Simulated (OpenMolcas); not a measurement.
# Re²⁺ among point charges: CASSCF and CASPT2 levels and susceptibility

How does a field of 3 point charges split the states of Re²⁺, and what χT follows?

Method: state-averaged CASSCF and CASPT2, spin-orbit coupling by RASSI with atomic mean-field integrals. Code: OpenMolcas 26.06.

## 1. The system

| Property | Result |
| --- | --- |
| Species | Re²⁺ (rhenium, Z = 75, 73 electrons) |
| Basis | ANO-RCC-VTZP [8s7p5d3f2g1h], 104 functions |
| Scalar Hamiltonian | DKH2, point nucleus |
| Inactive shells | 1s 2s 2p 3s 3p 3d 4s 4p 4d 4f 5s 5p |
| Active space | 5 electrons in 5 orbitals (5d) |
| Some configurations of this space | 5d5 |
| Orbitals | optimised for each spin and parity, averaged over all roots |

Outer shells as boxes (Hund's rule):

5d5
```
5d [↑ ][↑ ][↑ ][↑ ][↑ ]
```

The ion sits among 3 point charges of -1 e arranged as a planar triangle (D3h), 2.2 Å from the ion.

Each step is its own input file, run in one work folder so that later steps find the files of earlier ones. Labels, J, g values, rates, χT and fits are worked out afterwards by a script from the matrices that RASSI stores.

## 2. Basis and integrals

a.inp reads:

```
&GATEWAY
Coord
1

Re 0.0 0.0 0.0
Basis=ANO-RCC-VTZP
Group=NoSym
NoMove
AngMom=0.0 0.0 0.0
AMFI
XField
3 Angstrom 0
2.200000 0.000000 0.000000 -1.000000
-1.100000 1.905256 0.000000 -1.000000
-1.100000 -1.905256 0.000000 -1.000000
&SEWARD
```

Started as:

```console
OMP_NUM_THREADS=1 MOLCAS_MEM=1689 MOLCAS_PROJECT=a pymolcas a.inp > a.log
```

What it wrote:

```text
Basis set label: RE.ANO-RCC...8S7P5D3F2G1H.

      Electronic valence basis set:
      ------------------
      Associated Effective Charge  75.000000 au
      Associated Actual Charge     75.000000 au
      Nuclear Model: Point charge

      Shell  nPrim  nBasis  Cartesian Spherical Contaminant
         s      24       8        X
         p      21       7        X
         d      15       5                 X
         f      11       3                 X
         g       4       2                 X
         h       2       1                 X
                  Relativistic Douglas-Kroll-Hess integrals:
                    - DKH order of Hamiltonian: 2
                    - DKH order of Properties : 0
                  Atomic mean-field integrals
```

## 3. CASSCF: sextets, 1 root

a.inp reads:

```
&RASSCF
FileOrb=start.orb
Symmetry=1
Spin=6
nActEl=5 0 0
Inactive=34
Ras2=5
CIRoot=1 1 1
SDav=1
CIMx=300
Iter=120 100
PrWF=0.3
OrbListing=Nothing
MaxOrb=0
>>> COPY $Project.JobIph JOB001
```

start.orb holds the contracted functions of the basis, ordered by shell, or the orbitals of the step before.

What it wrote, shortened:

```text
[...]
      Number of active orbitals                  5
[...]
      Spin quantum number                      2.5
[...]
      Active orbitals                            5
[...]
      Number of CSFs                             1
      Number of root(s) required                 1
[...]
      Convergence after 15 iterations
[...]
      Natural orbitals and occupation numbers for root  1
      sym 1:   1.000000   1.000000   1.000000   1.000000   1.000000
::    RASSCF root number  1 Total energy: -16677.26630303
```

## 4. CASSCF: quartets, 24 roots

a.inp reads:

```
&RASSCF
FileOrb=start.orb
Symmetry=1
Spin=4
nActEl=5 0 0
Inactive=34
Ras2=5
CIRoot=24 24 1
SDav=24
CIMx=300
Iter=120 100
PrWF=0.3
OrbListing=Nothing
MaxOrb=0
>>> COPY $Project.JobIph JOB002
```

What it wrote, shortened:

```text
[...]
      Number of active orbitals                  5
[...]
      Spin quantum number                      1.5
[...]
      Active orbitals                            5
[...]
      Number of CSFs                            24
      Number of root(s) required                24
[...]
      Convergence after 12 iterations
[...]
      Natural orbitals and occupation numbers for root  1
      sym 1:   0.673044   1.326956   1.000000   1.326956   0.673044
      Natural orbitals and occupation numbers for root  2
      sym 1:   0.671974   1.328026   1.000000   1.328026   0.671974
      Natural orbitals and occupation numbers for root  3
      sym 1:   0.763033   0.792711   1.444255   1.230667   0.769333
::    RASSCF root number  1 Total energy: -16677.17578336
::    RASSCF root number  2 Total energy: -16677.17525137
::    RASSCF root number  3 Total energy: -16677.17201075
[...]
::    RASSCF root number 21 Total energy: -16677.08413051
::    RASSCF root number 22 Total energy: -16677.08413051
::    RASSCF root number 23 Total energy: -16677.06792438
::    RASSCF root number 24 Total energy: -16677.06792438
```

## 5. CASSCF: doublets, 75 roots

a.inp reads:

```
&RASSCF
FileOrb=start.orb
Symmetry=1
Spin=2
nActEl=5 0 0
Inactive=34
Ras2=5
CIRoot=75 75 1
SDav=75
CIMx=300
Iter=120 100
PrWF=0.3
OrbListing=Nothing
MaxOrb=0
>>> COPY $Project.JobIph JOB003
```

What it wrote, shortened:

```text
[...]
      Number of active orbitals                  5
[...]
      Spin quantum number                      0.5
[...]
      Active orbitals                            5
[...]
      Number of CSFs                            75
      Number of root(s) required                75
[...]
      Convergence after 10 iterations
[...]
      Natural orbitals and occupation numbers for root  1
      sym 1:   0.633401   1.418952   0.895295   1.418952   0.633400
      Natural orbitals and occupation numbers for root  2
      sym 1:   0.632548   1.421695   0.891513   1.421696   0.632548
      Natural orbitals and occupation numbers for root  3
      sym 1:   0.809681   0.991066   1.379667   1.011237   0.808349
::    RASSCF root number  1 Total energy: -16677.12493499
::    RASSCF root number  2 Total energy: -16677.12468180
::    RASSCF root number  3 Total energy: -16677.12465729
[...]
::    RASSCF root number 27 Total energy: -16677.09982918
::    RASSCF root number 28 Total energy: -16677.09491385
::    RASSCF root number 29 Total energy: -16677.09491385
::    RASSCF root number 30 Total energy: -16677.09412661
```

## 6. State interaction with spin-orbit coupling

a.inp reads:

```
&RASSI
NrOfJobIphs=3 1 24 75
1
1 2 3 4 5 6 7 8 9 10 11 12 13 14 15 16 17 18 19 20 21 22 23 24
1 2 3 4 5 6 7 8 9 10 11 12 13 14 15 16 17 18 19 20 21 22 23 24 25 26 27
28 29 30 31 32 33 34 35 36 37 38 39 40 41 42 43 44 45 46 47 48 49 50 51
52 53 54 55 56 57 58 59 60 61 62 63 64 65 66 67 68 69 70 71 72 73 74 75
IphNames
JOB001
JOB002
JOB003
EJob
SpinOrbit
DIPRint=1.0
SOCoupling=1000.0
Subsets=2
Property=9
'ANGMOM' 1 'ANGMOM' 2 'ANGMOM' 3 'MLTPL  1' 1 'MLTPL  1' 2 'MLTPL  1' 3
'AMFI' 1 'AMFI' 2 'AMFI' 3
SOProperty=3
'ANGMOM' 1 'ANGMOM' 2 'ANGMOM' 3
```

What it wrote:

```text
SPIN-FREE ENERGIES:
  (Shifted by EMIN (a.u.) =     -16677.2663030282)

 SF State       Relative EMIN(au)   Rel lowest level(eV)    D:o, cm**(-1)      L_eff

     1             0.0000000000        0.0000000000              0.0000         0.0
     2             0.0905196728        2.4631657781          19866.7718         3.8
     3             0.0910516538        2.4776417198          19983.5282         3.8
     4             0.0942922735        2.5658234744          20694.7620         2.1
     5             0.0942922735        2.5658234744          20694.7620         2.1
     6             0.0946097273        2.5744618327          20764.4350         3.7
     7             0.0946097281        2.5744618535          20764.4352         3.7
     8             0.0954969559        2.5986045522          20959.1592         4.0
     9             0.0954969559        2.5986045522          20959.1592         4.0
    10             0.0977016103        2.6585962550          21443.0249         2.8
    11             0.1065681561        2.8998672581          23389.0068         3.5
    12             0.1065681561        2.8998672581          23389.0068         3.5
    13             0.1155657353        3.1447038592          25363.7471         1.0
    14             0.1182789699        3.2185347342          25959.2333         3.2
    15             0.1281516632        3.4871844046          28126.0390         2.4
    16             0.1281516637        3.4871844177          28126.0391         2.4
    17             0.1401590492        3.8139220248          30761.3557         1.5
    18             0.1401590492        3.8139220248          30761.3557         1.5
    26             0.1413680368        3.8468202510          31026.6978         4.6
    27             0.1416212285        3.8537099503          31082.2669         4.6
    28             0.1416457362        3.8543768383          31087.6457         5.6
    29             0.1416457362        3.8543768383          31087.6457         5.6
    30             0.1433223428        3.8999996278          31455.6184         5.8
    31             0.1433223428        3.8999996278          31455.6184         5.8
    32             0.1434563802        3.9036469703          31485.0362         4.6
    33             0.1434563811        3.9036469949          31485.0364         4.6
    34             0.1439480094        3.9170248839          31592.9363         5.8
    35             0.1440957184        3.9210442506          31625.3547         5.9
    36             0.1444818923        3.9315525772          31710.1101         5.3
    37             0.1444818923        3.9315525772          31710.1101         5.3
    38             0.1447686169        3.9393547504          31773.0388         5.7
    39             0.1464046852        3.9838744378          32132.1143         4.4
    40             0.1464163127        3.9841908389          32134.6663         4.3
    41             0.1472903389        4.0079743031          32326.4928         3.9
    42             0.1472903394        4.0079743158          32326.4929         3.9
    43             0.1481653049        4.0317833408          32518.5257         4.2
    44             0.1481653049        4.0317833408          32518.5257         4.2
    45             0.1487707737        4.0482589850          32651.4107         3.5
    46             0.1598406521        4.3494857222          35080.9682         4.0
    47             0.1598406530        4.3494857454          35080.9684         4.0
Eigenvalues of complex Hamiltonian:
   -----------------------------------
  (Shifted by EMIN (a.u.) =     -16677.2663030282)

 SO State       Relative EMIN(au)   Rel lowest level(eV)    D:o, cm**(-1)     J-value

     1            -0.0078448510        0.0000000000              0.0000         2.5
     2            -0.0078448510        0.0000000000              0.0000         2.5
     3            -0.0073674098        0.0129918348            104.7862         2.1
     4            -0.0073674098        0.0129918348            104.7862         2.1
     5            -0.0065506833        0.0352160960            284.0370         1.2
     6            -0.0065506833        0.0352160960            284.0370         1.2
     7             0.0652405482        1.9887550269          16040.3911         2.5
     8             0.0652405482        1.9887550269          16040.3911         2.5
     9             0.0724404092        2.1846732248          17620.5779         2.8
    10             0.0724404092        2.1846732248          17620.5779         2.8
    11             0.0745916954        2.2432127034          18092.7306         2.2
    12             0.0745916954        2.2432127034          18092.7306         2.2
    13             0.0795933029        2.3793133776          19190.4566         3.6
    14             0.0795933029        2.3793133776          19190.4566         3.6
    15             0.0813916325        2.4282484194          19585.1443         2.3
    16             0.0813916325        2.4282484194          19585.1443         2.3
    17             0.0826136814        2.4615020639          19853.3530         3.7
    18             0.0826136814        2.4615020639          19853.3530         3.7
    19             0.0835879430        2.4880130723          20067.1788         1.3
    20             0.0835879430        2.4880130723          20067.1788         1.3
    21             0.0842616715        2.5063461597          20215.0451         2.8
    22             0.0842616715        2.5063461597          20215.0451         2.8
    23             0.0844233938        2.5107468468          20250.5390         2.8
    24             0.0844233938        2.5107468468          20250.5390         2.8
    25             0.0858009824        2.5482329416          20552.8848         3.3
    26             0.0858009824        2.5482329416          20552.8848         3.3
    27             0.0898276715        2.6578047353          21436.6409         3.2
    28             0.0898276715        2.6578047353          21436.6409         3.2
    29             0.0900771303        2.6645928552          21491.3907         1.6
    30             0.0900771303        2.6645928552          21491.3907         1.6
    31             0.0905076124        2.6763068702          21585.8707         1.9
    32             0.0905076124        2.6763068702          21585.8707         1.9
    33             0.0908124596        2.6846021840          21652.7769         3.5
    34             0.0908124596        2.6846021840          21652.7769         3.5
    35             0.0925495092        2.7318697108          22034.0152         4.4
    36             0.0925495092        2.7318697108          22034.0152         4.4
    37             0.0958765300        2.8224025596          22764.2119         1.7
    38             0.0958765300        2.8224025596          22764.2119         1.7
    39             0.0961194417        2.8290125242          22817.5248         4.2
    40             0.0961194417        2.8290125242          22817.5248         4.2
    41             0.0961457737        2.8297290526          22823.3040         3.3
Weights of the five most important spin-orbit-free states for each spin-orbit state.

 SO State  Total energy (au)           Spin-free states, spin, and weights
 -------------------------------------------------------------------------------------------------------
    1        -0.007845       1 2.5  0.9263   13 1.5  0.0409    4 1.5  0.0095    5 1.5  0.0095   18 1.5  0.0034
    2        -0.007845       1 2.5  0.9263   13 1.5  0.0409    4 1.5  0.0095    5 1.5  0.0095   18 1.5  0.0034
    3        -0.007367       1 2.5  0.9347   13 1.5  0.0275    5 1.5  0.0083    4 1.5  0.0083   17 1.5  0.0071
    4        -0.007367       1 2.5  0.9347   13 1.5  0.0275    5 1.5  0.0083    4 1.5  0.0083   17 1.5  0.0071
    5        -0.006551       1 2.5  0.9472   17 1.5  0.0143   18 1.5  0.0143    4 1.5  0.0090    5 1.5  0.0090
    6        -0.006551       1 2.5  0.9472   17 1.5  0.0143   18 1.5  0.0143    4 1.5  0.0090    5 1.5  0.0090
    7         0.065241       4 1.5  0.1915    5 1.5  0.1915    6 1.5  0.1213    7 1.5  0.1213   13 1.5  0.0426
    8         0.065241       4 1.5  0.1915    5 1.5  0.1915    6 1.5  0.1213    7 1.5  0.1213   13 1.5  0.0426
    9         0.072440       2 1.5  0.2778    3 1.5  0.2598    5 1.5  0.0545    4 1.5  0.0545   15 1.5  0.0413
   10         0.072440       2 1.5  0.2778    3 1.5  0.2598    5 1.5  0.0545    4 1.5  0.0545   15 1.5  0.0413
   11         0.074592       4 1.5  0.3167    5 1.5  0.3167    6 1.5  0.0839    7 1.5  0.0839   12 1.5  0.0624
   12         0.074592       4 1.5  0.3167    5 1.5  0.3167    6 1.5  0.0839    7 1.5  0.0839   12 1.5  0.0624
```

Time for these steps: 43 s (1 thread of Arm Neoverse V2, shared host).

Spin-free states, with their symmetry labels:

| state | degeneracy | E (cm-1) | free-ion L (%) |
| --- | --- | --- | --- |
| 6A1 | 1 | 0 | S (100) |
| 4A2 | 1 | 19867 | G (88) |
| 4A1 | 1 | 19984 | G (88) |
| 4E | 2 | 20695 | D (56) |
| 4E | 2 | 20764 | G (81) |
| 4E | 2 | 20959 | G (100) |
| 4A1 | 1 | 21443 | D (60) |
| 4E | 2 | 23389 | G (80) |
| 4A2 | 1 | 25364 | P (99) |
| 4A1 | 1 | 25959 | G (60) |
| 4E | 2 | 28126 | D (70) |
| 4E | 2 | 30761 | P (65) |
| 2A2 | 1 | 31027 | I (48) |
| 2A1 | 1 | 31082 | I (48) |
| 2E | 2 | 31088 | I (83) |
| 2E | 2 | 31456 | I (94) |
| 2E | 2 | 31485 | I (51) |
| 2A1 | 1 | 31593 | I (97) |
| 2A2 | 1 | 31625 | I (100) |
| 2E | 2 | 31710 | I (75) |
| 2A1 | 1 | 31773 | I (92) |
| 2A1 | 1 | 32132 | F (54) |
| 2A2 | 1 | 32135 | F (55) |
| 2E | 2 | 32326 | G (32) |

With spin-orbit coupling:

| E (cm-1) | Degeneracy | Label | 2S+1 | g |
| --- | --- | --- | --- | --- |
| 0.0 | 2 | E1/2 | 6 | 1.97 5.91 5.91 |
| 104.8 | 2 | E3/2 | 6 | 0.00 0.00 5.93 |
| 284.0 | 2 | E1/2 | 6 | 0.00 0.00 9.90 |
| 16040 | 2 | E1/2 | 4 | 0.45 3.26 3.26 |
| 17621 | 2 | E3/2 | 4 | 0.00 0.00 1.50 |
| 18093 | 2 | E1/2 | 4 | 2.25 2.25 2.49 |
| 19190 | 2 | E1/2 | 4 | 0.69 0.69 4.08 |
| 19585 | 2 | E3/2 | 4 | 0.00 0.00 2.36 |
| 19853 | 2 | E1/2 | 4 | 0.59 0.59 7.52 |
| 20067 | 2 | E1/2 | 4 | 0.08 0.08 2.88 |
| 20215 | 2 | E1/2 | 4 | 1.94 3.28 3.28 |
| 20251 | 2 | E3/2 | 4 | 0.00 0.00 4.47 |
| 20553 | 2 | E3/2 | 4 | 0.00 0.00 10.89 |
| 21437 | 2 | E1/2 | 4 | 0.52 0.52 5.46 |
| 21491 | 2 | E1/2 | 4 | 0.50 0.50 6.29 |
| 21586 | 2 | E1/2 | 4 | 0.00 0.00 13.76 |
| 21653 | 2 | E1/2 | 4 | 0.42 0.51 0.51 |
| 22034 | 2 | E3/2 | 4 | 0.00 0.00 3.82 |
| 22764 | 2 | E3/2 | 4 | 0.00 0.00 10.80 |
| 22818 | 2 | E1/2 | 4 | 0.70 3.15 3.15 |
| 22823 | 2 | E1/2 | 4 | 0.08 0.08 9.65 |
| 22942 | 2 | E1/2 | 4 | 0.08 0.08 7.47 |
| 22962 | 2 | E1/2 | 4 | 2.16 2.16 2.79 |
| 23489 | 2 | E3/2 | 4 | 0.00 0.00 4.55 |

The table of states holds 24 of 67 computed; the rest, higher up, is left out. Labels of spin-orbit levels are those of the rotation subgroup (D3 for D3h). Principal g values are given for doublets only; a zero marks a field direction without first-order Zeeman splitting.

Powder χT (cm³ K/mol): 2.36 at 2 K, 2.43 at 5 K, 2.56 at 10 K, 2.82 at 20 K, 3.44 at 50 K, 3.88 at 100 K, 4.04 at 150 K, 4.12 at 200 K, 4.16 at 250 K, 4.19 at 300 K.

Orbitals of the lowest block (energies include the constant potential of the surroundings):

| shell | space | energy (hartree) | mean occupation | ⟨r²⟩ (bohr²) |
| --- | --- | --- | --- | --- |
| 1s | inactive | -2642.8148 | 2.000 | 0.000416 |
| 2s | inactive | -463.7147 | 2.000 | 0.00679 |
| 2p | inactive | -406.3631 | 6.000 | 0.00563 |
| 3s | inactive | -109.6220 | 2.000 | 0.0443 |
| 3p | inactive | -92.2948 | 6.000 | 0.0450 |
| 3d | inactive | -71.7914 | 10.000 | 0.0377 |
| 4s | inactive | -24.0161 | 2.000 | 0.220 |
| 4p | inactive | -18.1979 | 6.000 | 0.248 |
| 4d | inactive | -10.5897 | 10.000 | 0.289 |
| 4f | inactive | -2.1171 | 14.000 | 0.405 |
| 5s | inactive | -3.5938 | 2.000 | 1.25 |
| 5p | inactive | -2.0177 | 6.000 | 1.67 |
| 5d | RAS2 |  | 5.000 | 3.76 |

(Continued in part 2 of 2.)
